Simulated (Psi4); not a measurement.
**RbNa (SMILES [Na][Rb]): MP2/def2-SVPD (density fitting, core potential, density fitting for correlation, sweep point 2)**

Aim: the vertical electron affinity of RbNa at MP2/def2-SVPD (density fitting, core potential, density fitting for correlation, sweep point 2), from 2 runs. 

Program for the calculation: Psi4 1.11.

**Experimental background.**

For ²³Na⁸⁷Rb in its X ¹Σ⁺ ground state, two-photon Raman (STIRAP) spectroscopy of ultracold molecules at 335.2 G gives binding energies of 149.20997 ± 0.00009 THz for v = 0, J = 0 and 146.03718 ± 0.00009 THz for v = 1, J = 0 [1]. Both are measured from separated Na and Rb atoms, each in F = 1, M_F = 1 at that field, and the wavelength meter sets the uncertainty [1]. Their difference puts the first vibrational interval at 3.17279 THz.

Microwave and Raman spectra of the same species give a v = 0 rotational constant of 2.0896628 ± 0.0000004 GHz [1]. The hyperfine fit yields nuclear quadrupole couplings (eqQ) of −3.048 ± 0.013 MHz for ⁸⁷Rb and −0.139 ± 0.040 MHz for ²³Na, and a scalar nuclear spin–spin coupling c₄ of 6.56 ± 0.23 kHz, with the very small constants c_Na, c_Rb and c₃ held at literature values [1]. A static calculation at the potential minimum should give a well depth larger than the v = 0 binding energy by the zero-point energy, roughly 1.6 THz, and a rotational constant slightly above the v = 0 value.

Sources

[1] "High-resolution Internal State Control of Ultracold $^{23}$Na$^{87}$Rb Molecules" (2018, arXiv:1801.00108)

The runs below aren't set against these values.

## (1) Starting point

The species is RbNa (2 atoms), meant as a singlet with charge 0. SMILES: `[Na][Rb]`. Geometry: relaxed at PBE0-D4/def2-TZVP.

Bond lengths: Na1–Rb2 3.700 Å.

## (2) A single-point energy at MP2/def2-SVPD (density fitting, core potential, density fitting for correlation, sweep point 2)

File narb.inp:

```
memory 1.6 GB

molecule {
  0 1
  Na     0.00000000     0.00000000    -0.39877001
  Rb     0.00000000     0.00000000     6.59344342
  units bohr
  symmetry c1
}

set {
  basis def2-SVPD
  puream true
  scf_type df
  num_frozen_docc 1
}

e_tot, wfn = energy('mp2', return_wfn=True)
```

The run is started by

```sh
psi4 -n 1 narb.inp narb.out
```

narb.out (excerpt; [...] marks lines left out):

```text
[...]
    !!!  WARNING: ECP capability is in beta. Please check occupations closely.  !!!
[...]
  Running in c1 symmetry.
[...]
  Nuclear repulsion =   14.158606711751933
[...]
  Multiplicity = 1
[...]
  Nalpha       = 10
  Nbeta        = 10
[...]
    Number of basis functions: 45
[...]
   @DF-RHF iter   1:  -185.52800631180665   -5.86783e-01   3.82668e-03 ADIIS/DIIS
[...]
   @DF-RHF iter  10:  -185.59163612846945   -4.66116e-12   2.50483e-09 DIIS
[...]
    Orbital Energies [Eh]
    ---------------------
    Doubly Occupied:
       1A    -40.450324     2A     -2.774766     3A     -1.578950
       4A     -1.496817     5A     -1.496444     6A     -1.496444
       7A     -0.811136     8A     -0.811136     9A     -0.810514
      10A     -0.141855
[...]
  @DF-RHF Final Energy:  -185.59163612846945
   => Energetics <=
    Nuclear Repulsion Energy =             14.1586067117519327
    One-Electron Energy =                -295.7637162110670488
    Two-Electron Energy =                  96.0134733708456451
    Total Energy =                       -185.5916361284694744
[...]
 Multipole Moments:
 ------------------------------------------------------------------------------------
     Multipole            Electronic (a.u.)      Nuclear  (a.u.)        Total (a.u.)
 ------------------------------------------------------------------------------------
 L = 1.  Multiply by 2.5417464519 to convert [e a0] to [Debye]
 Dipole X            :          0.0000000            0.0000000            0.0000000
 Dipole Y            :         -0.0000000            0.0000000           -0.0000000
 Dipole Z            :         48.7755519          -47.1187869            1.6567651
 Magnitude           :                                                    1.6567651
[...]
```

It took 2.3 s on 1 thread of Intel Xeon at 2.70GHz, shared host; peak memory 0.19 GiB.

## (3) The doublet anion at the same level

File job.in:

```
memory 1.6 GB

molecule m {
  -1 2
  Na     0.00000000     0.00000000    -0.39877001
  Rb     0.00000000     0.00000000     6.59344342
  units au
  symmetry c1
}

set basis def2-SVPD
set reference uhf
set puream true
set scf_type df
set num_frozen_docc 1
set maxiter 100

energy_value = energy("mp2")
```

The run is started by

```sh
psi4 job.in job.out -n 1
```

job.out (excerpt; [...] marks lines left out):

```text
[...]
    !!!  WARNING: ECP capability is in beta. Please check occupations closely.  !!!
[...]
  Running in c1 symmetry.
[...]
  Nuclear repulsion =   14.158606711751933
[...]
  Multiplicity = 2
[...]
  Nalpha       = 11
  Nbeta        = 10
[...]
    Number of basis functions: 45
[...]
   @DF-UHF iter   1:  -185.53675434923173   -5.95532e-01   4.00325e-03 ADIIS/DIIS
[...]
   @DF-UHF iter  18:  -185.60382712221389   -1.05729e-11   7.77329e-09 DIIS
[...]
   @S^2 Observed:                1.062227635E+00
[...]
    Orbital Energies [Eh]
    ---------------------
    Alpha Occupied:
       1A    -40.344252     2A     -2.669317     3A     -1.468338
       4A     -1.391058     5A     -1.391058     6A     -1.390845
       7A     -0.701140     8A     -0.701140     9A     -0.699304
      10A     -0.050522    11A     -0.021848
    Alpha Virtual:
      12A      0.065196    13A      0.065196    14A      0.073319
      15A      0.117412    16A      0.117412    17A      0.118894
      18A      0.129139    19A      0.129139    20A      0.130345
      21A      0.165961    22A      0.165961    23A      0.174744
      24A      0.187650    25A      0.187650    26A      0.201557
[...]
  @DF-UHF Final Energy:  -185.60382712221389
   => Energetics <=
    Nuclear Repulsion Energy =             14.1586067117519327
    One-Electron Energy =                -297.8792601122390806
    Two-Electron Energy =                  98.1168262782732654
    Total Energy =                       -185.6038271222138860
  UHF NO Occupations:
  HONO-2 :    9  A 1.9999763
  HONO-1 :   10  A 1.8293788
[...]
 Multipole Moments:
 ------------------------------------------------------------------------------------
     Multipole            Electronic (a.u.)      Nuclear  (a.u.)        Total (a.u.)
 ------------------------------------------------------------------------------------
 L = 1.  Multiply by 2.5417464519 to convert [e a0] to [Debye]
 Dipole X            :          0.0000000            0.0000000            0.0000000
 Dipole Y            :         -0.0000000            0.0000000           -0.0000000
 Dipole Z            :         47.9599306          -47.1187869            0.8411437
 Magnitude           :                                                    0.8411437
[...]
```

Wall time 2.6 s (1 thread of Intel Xeon at 2.70GHz, shared host); peak memory 0.19 GiB.

## (4) Results

At MP2/def2-SVPD (density fitting, core potential, density fitting for correlation, sweep point 2), 1 core orbital frozen:

| quantity | value |
| --- | --- |
| singlet RbNa: total energy | -185.66264 Eh |
| singlet RbNa: HOMO energy (Hartree–Fock orbitals) | -3.86 eV |
| singlet RbNa: LUMO energy (Hartree–Fock orbitals) | -0.08 eV |
| singlet RbNa: HOMO–LUMO gap (Hartree–Fock orbitals) | 3.78 eV |
| singlet RbNa: correlation energy (1 core orbital frozen) | -71.0 mEh |
| doublet anion: total energy | -185.67234 Eh |
| doublet anion: HOMO energy (Hartree–Fock orbitals) (highest over α and β) | -0.59 eV |
| doublet anion: LUMO energy (Hartree–Fock orbitals) (lowest over α and β) | 1.77 eV |
| doublet anion: correlation energy (1 core orbital frozen) | -68.5 mEh |
| doublet anion: ⟨S²⟩ of the reference determinant | 1.062 |
| vertical electron affinity (to the doublet anion) | 0.264 eV |

**Reading.** At fixed nuclei the extra electron is bound by 0.26 eV (25.5 kJ/mol). ⟨S²⟩ (doublet anion) is 1.06 where a pure doublet has 0.75: the reference is spin-contaminated.
